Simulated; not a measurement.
# P vacancy in BP, part 2 of 4

Aim: make a P vacancy in a supercell of 48 atoms of BP, relax it, in the charges +2, +1, 0, and find its formation energy, moment and surroundings.

DFT PBE, scalar-relativistic, plane waves, PAW. Earlier steps stand in the parts before.

### 6 Charge 0 again, with another moment

From the relaxed positions the run starts again with a total moment of 3 μB; the lower of the two states is kept.

input.yaml

```yaml
crystal:
  lattice:
    - [-3.1997435156, 5.5421183402, -5.3056159553]
    - [6.3994870312, 1.0e-10, -5.3056159553]
    - [-3.1997435155, -5.5421183402, -5.3056159553]
  atoms:
    - { symbol: B, position: [1.0087864861, 0.1754531527, 0.3421198194], spin: 0.75 }
    - { symbol: B, position: [0.6678440867, 0.3328140623, 0.5001099438] }
    - { symbol: B, position: [0.3323370088, 1.0003689977, 0.1663038753] }
    - { symbol: B, position: [0.1667766105, 0.8345107534, 0.499480729] }
    - { symbol: B, position: [0.832970542, 0.4990036755, 0.1670356644] }
    - { symbol: B, position: [0.5003627535, 0.6661377255, 0.3327503144] }
    - { symbol: B, position: [0.1661473956, 0.3334432772, 1.0011774201] }
    - { symbol: B, position: [0.833702331, 0.9996372087, 0.6656703422] }
    - { symbol: B, position: [0.4994710588, 0.1660836477, 0.8336960869] }
    - { symbol: B, position: [0.999416981, 0.6670294202, 0.8328043921] }
    - { symbol: B, position: [0.6658718114, 0.832538478, 0.9992051447] }
    - { symbol: B, position: [0.3334093992, 0.5000760658, 0.6667427325] }
    - { symbol: B, position: [0.3358779346, 0.1659237845, 0.498912531] }
    - { symbol: B, position: [0.9992571178, 0.3322458643, 0.6692112679] }
    - { symbol: B, position: [0.6547135577, 0.9961945997, 0.3374735191], spin: 0.75 }
    - { symbol: B, position: [0.50088194, 0.8332952228, 0.6647003725] }
    - { symbol: B, position: [0.1655791977, 0.5025446012, 0.3325904511] }
    - { symbol: B, position: [0.8330971498, 0.6650809942, 0.5001641312] }
    - { symbol: B, position: [0.4984143276, 0.3334974645, 0.1664304831] }
    - { symbol: B, position: [0.1668307979, 0.9997638164, 0.8317476609] }
    - { symbol: B, position: [0.829527933, 0.1708068525, 0.988046891], spin: 0.75 }
    - { symbol: B, position: [0.3313670391, 0.6675486067, 0.9999618895] }
    - { symbol: B, position: [1.0041401858, 0.8213802244, 0.1628612663], spin: 0.75 }
    - { symbol: B, position: [0.6666285561, 0.4980337058, 0.8342152734] }
    - { symbol: P, position: [0.5464730325, 0.2085879915, 0.3728273874] }
    - { symbol: P, position: [0.2049498016, 0.8789707826, 0.0423116748] }
    - { symbol: P, position: [0.039494054, 0.7131396992, 0.3752546581] }
    - { symbol: P, position: [0.7089783414, 0.3716164683, 0.0456374493] }
    - { symbol: P, position: [0.3744171943, 0.542991094, 0.2084703738] }
    - { symbol: P, position: [0.0419213248, 0.2061607207, 0.8798063658] }
    - { symbol: P, position: [0.712304116, 0.8756450081, 0.5382831349] }
    - { symbol: P, position: [0.3763244273, 0.0418037071, 0.7077505276] }
    - { symbol: P, position: [0.8751370405, 0.541083861, 0.7096577607] }
    - { symbol: P, position: [0.5415203236, 0.7081869903, 0.8748536569] }
    - { symbol: P, position: [0.2087532647, 0.3754199313, 0.542086598] }
    - { symbol: P, position: [0.2075560343, 0.0428943424, 0.3746267059] }
    - { symbol: P, position: [0.8762276757, 0.2079600392, 0.5408893676] }
    - { symbol: P, position: [0.5416297165, 0.8755881884, 0.2084939482] }
    - { symbol: P, position: [0.3752285915, 0.708862095, 0.5412833573] }
    - { symbol: P, position: [0.0412933726, 0.374222701, 0.2095610091] }
    - { symbol: P, position: [0.7086073796, 0.541216784, 0.3752013628] }
    - { symbol: P, position: [0.3745501174, 0.2085346961, 0.041940713] }
    - { symbol: P, position: [0.0418680295, 0.8752740463, 0.7078834507] }
    - { symbol: P, position: [0.7089215217, 0.0418272815, 0.8749630498] }
    - { symbol: P, position: [0.207950024, 0.5418952582, 0.8755287616] }
    - { symbol: P, position: [0.8751606149, 0.7082963832, 0.042254855] }
    - { symbol: P, position: [0.5421954283, 0.3746166906, 0.7085619249] }
  host:
    lattice:
      - [3.1997435156, 0.0, 0.0]
      - [-1.5998717578, 2.7710591701, 0.0]
      - [0.0, 0.0, 5.3056159553]
    atoms:
      - { symbol: B, position: [0.6666666667, 0.3333333333, 0.500379115] }
      - { symbol: B, position: [0.3333333333, 0.6666666667, 0.000379115] }
      - { symbol: P, position: [0.6666666667, 0.3333333333, 0.874620885] }
      - { symbol: P, position: [0.3333333333, 0.6666666667, 0.374620885] }
basis:
  ecutwfc: 420
  xc_grid: 2
kpoints:
  mp_grid: { grid: [2, 2, 2], shift: [0.0, 0.0, 0.0] }
hamiltonian:
  xc: pbe
scf:
  occupations: { method: gaussian, width: 0.01 }
output:
  forces: true
  stress: false
  eigenvalues: true
  populations: true
  charged_corrections:
    defect_position: [0.87512637, 0.04179304, 0.20845971]
    epsilon: [[9.0331, 0.0, 0.0], [0.0, 9.0331, 0.0], [0.0, 0.0, 9.5572]]
  write_density: true
  write_potential: true
  elf: true
  volumetric_format: npy
magnetization:
  spin_polarized: true
relax:
  adjacent_minimum: "off"
  f_tol: 0.025
  max_steps: 45
```

Started as:

```
> dft run input.yaml --threads 4 --pin off --max-ram 8192MiB --backend cpu --events-out ev --progress --plain --runs-dir out
```

The log of the run, cut to the lines that bear on the results:

```text
Warning: RAYON_NUM_THREADS=4 ignored (pool sized by the plan → 4); use --threads N
[...]
Pseudopotentials: kind: paw
Pseudopotential: B, paw, valence charge 3, recommended cutoff 420 eV (normal), B.paw
Pseudopotential: P, paw, valence charge 5, recommended cutoff 420 eV (normal), P.paw
Functional definition: PBE
[...]
Crystal: 47 atoms, lattice volume = 564.518 Å³
[...]
Fermi energy:    9.773891 eV
[...]
--- Forces (eV/Å), atoms counted from 1 ---
  atom   1  B     -0.00000000    -0.00000000     0.01365430
  atom   2  B      0.00407958     0.00546329    -0.00166909
  atom   3  B     -0.00402906     0.00076800    -0.00649591
  atom   4  B      0.00269156    -0.00626467    -0.00166909
  atom   5  B      0.00267964     0.00310527    -0.00649591
  atom   6  B      0.00367331     0.00247769    -0.01247253
  atom   7  B     -0.00677114     0.00080138    -0.00166909
  atom   8  B      0.00134942    -0.00387327    -0.00649591
[...]
```

### 7 The output, continued: P vacancy (site b), charge +0, atoms relaxed at the host's cell, started again with a moment of 3 muB

The log, continued:

```text
  atom  23  B     -0.00513826     0.00732444     0.00581587
  atom  24  B      0.00324910    -0.00534676     0.00291124
  atom  25  P     -0.00995826     0.00050885     0.00639594
  atom  26  P     -0.01039897    -0.01262575     0.00586766
  atom  27  P      0.00541981     0.00836968     0.00639594
  atom  28  P     -0.00573474     0.01531864     0.00586766
  atom  29  P     -0.00421707    -0.00202770    -0.00365515
  atom  30  P      0.00453845    -0.00887853     0.00639594
  atom  31  P      0.01613370    -0.00269289     0.00586766
  atom  32  P      0.00386457    -0.00263824    -0.00365515
  atom  33  P      0.00035249     0.00466594    -0.00365515
  atom  34  P     -0.00000000    -0.00000000     0.01209275
  atom  35  P     -0.00000000    -0.00000000     0.01246746
  atom  36  P      0.00651389    -0.00093577     0.00535607
  atom  37  P     -0.00244654     0.00610908     0.00535607
  atom  38  P     -0.00112591     0.00793484    -0.01561298
  atom  39  P      0.00327594     0.00570436     0.00810210
  atom  40  P     -0.00406735    -0.00517331     0.00535607
  atom  41  P     -0.00654702    -0.00076084    -0.00311840
  atom  42  P      0.00393242    -0.00528946    -0.00311840
  atom  43  P      0.00261460     0.00605030    -0.00311840
  atom  44  P     -0.00630882    -0.00494249    -0.01561298
  atom  45  P      0.00330215    -0.00568923     0.00810210
  atom  46  P      0.00743473    -0.00299235    -0.01561298
  atom  47  P     -0.00657810    -0.00001513     0.00810210
  max |Σ_I F_I| component: 1.35e-5 eV/Å
--- Band table (eV; the first three rows and the last of 8) ---
[... 4 lines left out ...]
--- Relaxed structure (2 steps of the walk, 2 accepted, 0 SCFs on fresh bases) ---
  F+E_penalty+E_count = -21136.76003124 eV   max|allowed force component| = 1.613e-2 eV/Å
  atoms:
    - { symbol: B, position: [1.0087864860666667, 0.1754531527333334, 0.3421198194] }
    - { symbol: B, position: [0.6678440867333334, 0.3328140623, 0.5001099438333334] }
    - { symbol: B, position: [0.3323370088333333, 1.0003689977000003, 0.16630387533333324] }
    - { symbol: B, position: [0.16677661049999992, 0.8345107534, 0.49948072896666673] }
    - { symbol: B, position: [0.8329705419999998, 0.49900367549999997, 0.16703566436666661] }
    - { symbol: B, position: [0.5003627535333333, 0.6661377254666667, 0.33275031436666663] }
    - { symbol: B, position: [0.16614739563333325, 0.3334432771666666, 1.001177420066667] }
    - { symbol: B, position: [0.8337023310333334, 0.9996372086666666, 0.6656703421666667] }
    - { symbol: B, position: [0.4994710588, 0.1660836477, 0.8336960868666669] }
    - { symbol: B, position: [0.9994169810333332, 0.6670294202000001, 0.8328043921333335] }
    - { symbol: B, position: [0.6658718113666665, 0.8325384780333334, 0.9992051447000001] }
    - { symbol: B, position: [0.3334093991666667, 0.5000760658333333, 0.6667427324999999] }
    - { symbol: B, position: [0.33587793456666665, 0.1659237844666667, 0.498912531] }
    - { symbol: B, position: [0.9992571177999999, 0.3322458643333333, 0.6692112679000001] }
    - { symbol: B, position: [0.6547135577, 0.9961945996666668, 0.3374735191333333] }
    - { symbol: B, position: [0.5008819400333332, 0.8332952228, 0.6647003724666667] }
    - { symbol: B, position: [0.16557919766666673, 0.5025446012333334, 0.3325904511333333] }
    - { symbol: B, position: [0.8330971497666666, 0.6650809942333333, 0.5001641312] }
    - { symbol: B, position: [0.49841432756666665, 0.3334974645333334, 0.1664304831000001] }
    - { symbol: B, position: [0.16683079786666655, 0.9997638164333333, 0.8317476609000001] }
    - { symbol: B, position: [0.8295279329999999, 0.17080685246666671, 0.9880468910333335] }
    - { symbol: B, position: [0.33136703913333326, 0.6675486067000002, 0.9999618894666666] }
    - { symbol: B, position: [1.0041401858, 0.8213802243666666, 0.1628612663333333] }
    - { symbol: B, position: [0.6666285561333333, 0.49803370579999995, 0.8342152733666668] }
    - { symbol: P, position: [0.5464730324999999, 0.20858799146666657, 0.37282738736666665] }
    - { symbol: P, position: [0.20494980159999993, 0.8789707826333333, 0.04231167476666664] }
    - { symbol: P, position: [0.03949405403333339, 0.7131396991666666, 0.3752546581333333] }
    - { symbol: P, position: [0.7089783414333333, 0.37161646826666667, 0.045637449299999966] }
    - { symbol: P, position: [0.37441719429999987, 0.542991094, 0.2084703738] }
    - { symbol: P, position: [0.04192132480000005, 0.2061607207, 0.8798063658333334] }
    - { symbol: P, position: [0.7123041159666664, 0.8756450080999999, 0.5382831349333334] }
    - { symbol: P, position: [0.37632442733333327, 0.04180370713333326, 0.7077505276333335] }
    - { symbol: P, position: [0.8751370404666665, 0.5410838609666668, 0.7096577606666667] }
    - { symbol: P, position: [0.5415203236, 0.7081869902666668, 0.8748536569333335] }
    - { symbol: P, position: [0.20875326466666663, 0.37541993133333335, 0.5420865980000001] }
    - { symbol: P, position: [0.20755603429999997, 0.04289434239999998, 0.3746267059000001] }
    - { symbol: P, position: [0.8762276757333333, 0.20796003923333328, 0.5408893676333333] }
    - { symbol: P, position: [0.5416297164999999, 0.8755881883666666, 0.2084939482] }
    - { symbol: P, position: [0.3752285915333333, 0.7088620949666666, 0.5412833573000001] }
    - { symbol: P, position: [0.0412933725666666, 0.37422270096666665, 0.20956100906666666] }
    - { symbol: P, position: [0.7086073796333333, 0.5412167840333333, 0.37520136279999994] }
    - { symbol: P, position: [0.37455011736666666, 0.20853469613333336, 0.04194071296666668] }
    - { symbol: P, position: [0.04186802946666668, 0.8752740463000002, 0.7078834507] }
    - { symbol: P, position: [0.7089215217, 0.04182728153333348, 0.8749630498333334] }
    - { symbol: P, position: [0.20795002396666667, 0.5418952582, 0.8755287616333335] }
    - { symbol: P, position: [0.8751606148666665, 0.7082963831666668, 0.04225485503333326] }
    - { symbol: P, position: [0.5421954282999999, 0.37461669063333325, 0.7085619248666666] }
--- Löwdin populations: 47 sites ---
  site symbol       q [e]    m [muB]
     0      B      3.6586     0.6231
     1      B      3.6860     0.0121
     2      B      3.6814     0.0076
     3      B      3.6860     0.0121
     4      B      3.6814     0.0076
     5      B      3.6849     0.0086
     6      B      3.6860     0.0121
     7      B      3.6814     0.0076
     8      B      3.6849     0.0086
     9      B      3.6849     0.0086
    10      B      3.6589     0.0094
    11      B      3.6844    -0.0014
    12      B      3.6670     0.0402
    13      B      3.6670     0.0402
    14      B      3.5403     0.0378
    15      B      3.6669     0.0009
    16      B      3.6670     0.0402
    17      B      3.6859     0.0040
    18      B      3.6859     0.0040
    19      B      3.6859     0.0040
    20      B      3.5403     0.0378
    21      B      3.6669     0.0009
    22      B      3.5403     0.0378
    23      B      3.6669     0.0009
    24      P      4.2347     0.0008
    25      P      4.2355     0.0005
    26      P      4.2347     0.0008
    27      P      4.2355     0.0005
    28      P      4.2529     0.0031
    29      P      4.2347     0.0008
    30      P      4.2355     0.0005
    31      P      4.2529     0.0031
    32      P      4.2529     0.0031
    33      P      4.2638     0.0026
    34      P      4.2691     0.0085
    35      P      4.2288    -0.0170
    36      P      4.2288    -0.0170
    37      P      4.2348     0.0019
    38      P      4.2521     0.0008
    39      P      4.2288    -0.0170
    40      P      4.2417     0.0005
    41      P      4.2417     0.0005
    42      P      4.2417     0.0005
    43      P      4.2348     0.0019
    44      P      4.2521     0.0008
    45      P      4.2348     0.0019
    46      P      4.2521     0.0008
  spilling = 0.008484 (of n_electrons = 187.000000)
```

Wall time 22 s (4 threads of Intel Xeon 6975P-C (Granite Rapids), shared host); peak memory 2.1 GiB.

The steps of the relaxation:

| step | energy from step 1 (eV/cell) | largest force component (eV/Å) |
| --- | --- | --- |
| 1 | 0.0000 | 0.0161 |
| 2 | 0.0000 | 0.0161 |

Step 1 is the start. Step 2 solves the same geometry again.

Total moment 1.00 μB. The largest moments inside atomic spheres (μB): B1 (0.23).

The maps below use the cell's axes, with the origin moved to put the defect at the centre.

Density in a lattice plane of the grid's cell (edges 8.31 and 8.31 Å, at 0.494 of the third edge), which holds P.

Ten even steps from ' ' (0.04 e/Å³) to '@' (0.89 e/Å³):
```
--++++::        ::++######==::....      ..--**++
%%**--..        ::==**%%##==::..          ..==##
==--..          ..::==++==--..            ..::==
::..        ................        ..::::------
....    ..::::::....            ..::==++****++--
..    ..--==++==::..          ..::++##==--##**--
..    ..==##%%##==..        ....--**##--  ==**--
..    ..--##%%**==..          ..::==******@@##--
::......::==++==::..            ....::==##@@%%==
==::........::....                    ..--**%%##
##==::..                                ::++####
##==::..                                ::==##%%
==--..            ......              ....::==++
....        ..::::--::::..          ............
        ..::==++**##++--..      ..::::::....    
    ....::++##==--####--..    ..::==++==--..    
..::::::--**%%--  ==**--..    ..--**%%##++--::..
++++==----==******@@##--..    ..--**####%%##**++
++%%**--::..::==##@@##==::......::--++**##%%@@##
  ==**--..    ..--**%%**==::........::::--**%%--
```
Columns run along the first of these edges and rows up along the second, over one cell in 24 and 20 even steps from the bottom left corner. Atoms in the plane (fractional): P at (1.00, 0.99), P at (0.83, 0.66), P at (0.33, 0.16).

ELF in the same plane.

Values, 12 rows by 12 columns:
```
0.66 0.58 0.12 0.07 0.40 0.41 0.62 0.43 0.13 0.07 0.12 0.67
0.63 0.24 0.04 0.13 0.31 0.49 0.62 0.23 0.04 0.11 0.23 0.44
0.36 0.15 0.26 0.41 0.32 0.10 0.14 0.15 0.22 0.57 0.65 0.80
0.25 0.14 0.64 0.61 0.55 0.18 0.13 0.43 0.67 0.64 0.01 0.65
0.27 0.09 0.50 0.48 0.50 0.38 0.17 0.52 0.64 0.70 0.71 0.89
0.41 0.31 0.30 0.50 0.51 0.41 0.23 0.17 0.13 0.15 0.66 0.67
0.62 0.42 0.13 0.08 0.09 0.33 0.39 0.16 0.06 0.09 0.40 0.39
0.63 0.23 0.04 0.11 0.31 0.53 0.46 0.16 0.05 0.15 0.33 0.50
0.12 0.14 0.24 0.57 0.65 0.83 0.43 0.19 0.24 0.42 0.33 0.09
0.25 0.34 0.63 0.68 0.01 0.62 0.23 0.11 0.62 0.63 0.42 0.27
0.64 0.79 0.44 0.68 0.70 0.88 0.27 0.08 0.50 0.40 0.66 0.88
0.01 0.65 0.25 0.12 0.67 0.68 0.41 0.32 0.31 0.41 0.67 0.73
```
Columns run along the first of these edges and rows up along the second, over one cell in 12 and 12 even steps from the bottom left corner. Atoms in the plane (fractional): P at (1.00, 0.99), P at (0.83, 0.66), P at (0.33, 0.16).

Both are smooth fields of the valence electrons: close to the nuclei they are not physical.

Spin density (up less down) in a lattice plane of the grid's cell (edges 8.31 and 8.31 Å, at 0.494 of the third edge), which holds P.

Values in e/Å³, 12 rows by 12 columns:
```
 0.00  0.00  0.00  0.00  0.00  0.00  0.00  0.00  0.00  0.00  0.00  0.00
 0.00  0.00  0.00  0.00  0.00  0.00  0.00  0.00  0.00  0.00  0.00  0.00
 0.01  0.00  0.00  0.00  0.00  0.00  0.00  0.00  0.00  0.00  0.00  0.01
 0.00  0.00  0.00  0.00  0.00  0.00  0.01  0.04  0.02 -0.01  0.00  0.01
 0.00  0.00  0.00  0.00  0.01  0.00  0.01  0.05  0.04  0.00  0.00  0.00
 0.00  0.00  0.00  0.00  0.01  0.00  0.00  0.01  0.01  0.00  0.00  0.00
 0.00  0.00  0.00  0.00  0.00  0.00  0.00  0.00  0.00  0.00  0.00  0.00
 0.00  0.00  0.00  0.00  0.00  0.01  0.01  0.00  0.00  0.00  0.00  0.00
 0.00  0.00  0.00  0.00  0.00  0.00  0.00  0.00  0.00  0.00  0.00  0.00
 0.00  0.00  0.00  0.00  0.00  0.00  0.00  0.00  0.00  0.00  0.00  0.00
 0.00  0.00  0.00  0.00  0.00  0.00  0.00  0.00  0.00  0.00  0.00  0.00
 0.00  0.00  0.00  0.00  0.00  0.00  0.00  0.00  0.00  0.00  0.00  0.00
```
Columns run along the first of these edges and rows up along the second, over one cell in 12 and 12 even steps from the bottom left corner. Atoms in the plane (fractional): P at (1.00, 0.99), P at (0.83, 0.66), P at (0.33, 0.16).

The highest ELF values outside the cores: 0.96 on the B–P line, 0.9 Å from B; 0.83 beside B, off the lines to its neighbours, 0.9 Å from B.

Both starts end within 3 meV of each other, with 1.00 and 1.00 μB.

### 8 Relaxing the defect, charge +1


input.yaml: that of step 6 with these lines changed.

```diff
@@ -6,3 +6,3 @@
   atoms:
-    - { symbol: B, position: [1.0087864861, 0.1754531527, 0.3421198194], spin: 0.75 }
+    - { symbol: B, position: [1.0087864861, 0.1754531527, 0.3421198194] }
     - { symbol: B, position: [0.6678440867, 0.3328140623, 0.5001099438] }
@@ -20,3 +20,3 @@
     - { symbol: B, position: [0.9992571178, 0.3322458643, 0.6692112679] }
-    - { symbol: B, position: [0.6547135577, 0.9961945997, 0.3374735191], spin: 0.75 }
+    - { symbol: B, position: [0.6547135577, 0.9961945997, 0.3374735191] }
     - { symbol: B, position: [0.50088194, 0.8332952228, 0.6647003725] }
@@ -26,5 +26,5 @@
     - { symbol: B, position: [0.1668307979, 0.9997638164, 0.8317476609] }
-    - { symbol: B, position: [0.829527933, 0.1708068525, 0.988046891], spin: 0.75 }
+    - { symbol: B, position: [0.829527933, 0.1708068525, 0.988046891] }
     - { symbol: B, position: [0.3313670391, 0.6675486067, 0.9999618895] }
-    - { symbol: B, position: [1.0041401858, 0.8213802244, 0.1628612663], spin: 0.75 }
+    - { symbol: B, position: [1.0041401858, 0.8213802244, 0.1628612663] }
     - { symbol: B, position: [0.6666285561, 0.4980337058, 0.8342152734] }
@@ -63,2 +63,3 @@
       - { symbol: P, position: [0.3333333333, 0.6666666667, 0.374620885] }
+total_charge: 1
 basis:
@@ -76,3 +77,2 @@
   eigenvalues: true
-  populations: true
   charged_corrections:
@@ -84,4 +84,2 @@
   volumetric_format: npy
-magnetization:
-  spin_polarized: true
 relax:
```

Started as:

```
> dft run input.yaml --threads 4 --pin off --max-ram 8192MiB --backend cpu --events-out ev --progress --plain --runs-dir out
```

The log of the run, cut to the lines that bear on the results:

```text
Warning: RAYON_NUM_THREADS=4 ignored (pool sized by the plan → 4); use --threads N
[...]
[... 4 set-up lines as earlier in the session ...]
[...]
Crystal: 47 atoms, lattice volume = 564.518 Å³
[...]
  atom   3  B     -0.00008634     0.00171286     0.00004675
  atom   4  B     -0.00122141    -0.00019148    -0.00059381
  atom   5  B      0.00152655    -0.00078166     0.00004675
  atom   6  B     -0.00113711     0.00106389    -0.00121187
  atom   7  B      0.00044487     0.00115351    -0.00059381
  atom   8  B     -0.00144021    -0.00093120     0.00004675
[...]
--- Charged-cell corrections in eV (Makov–Payne, q = +1.000 e, ε = [9.033, 9.033, 9.557]) ---
  F (periodic)     = -21146.355486  (uncorrected; the corrections below are reported, never added to it)
```

[end of part 2 of 4]
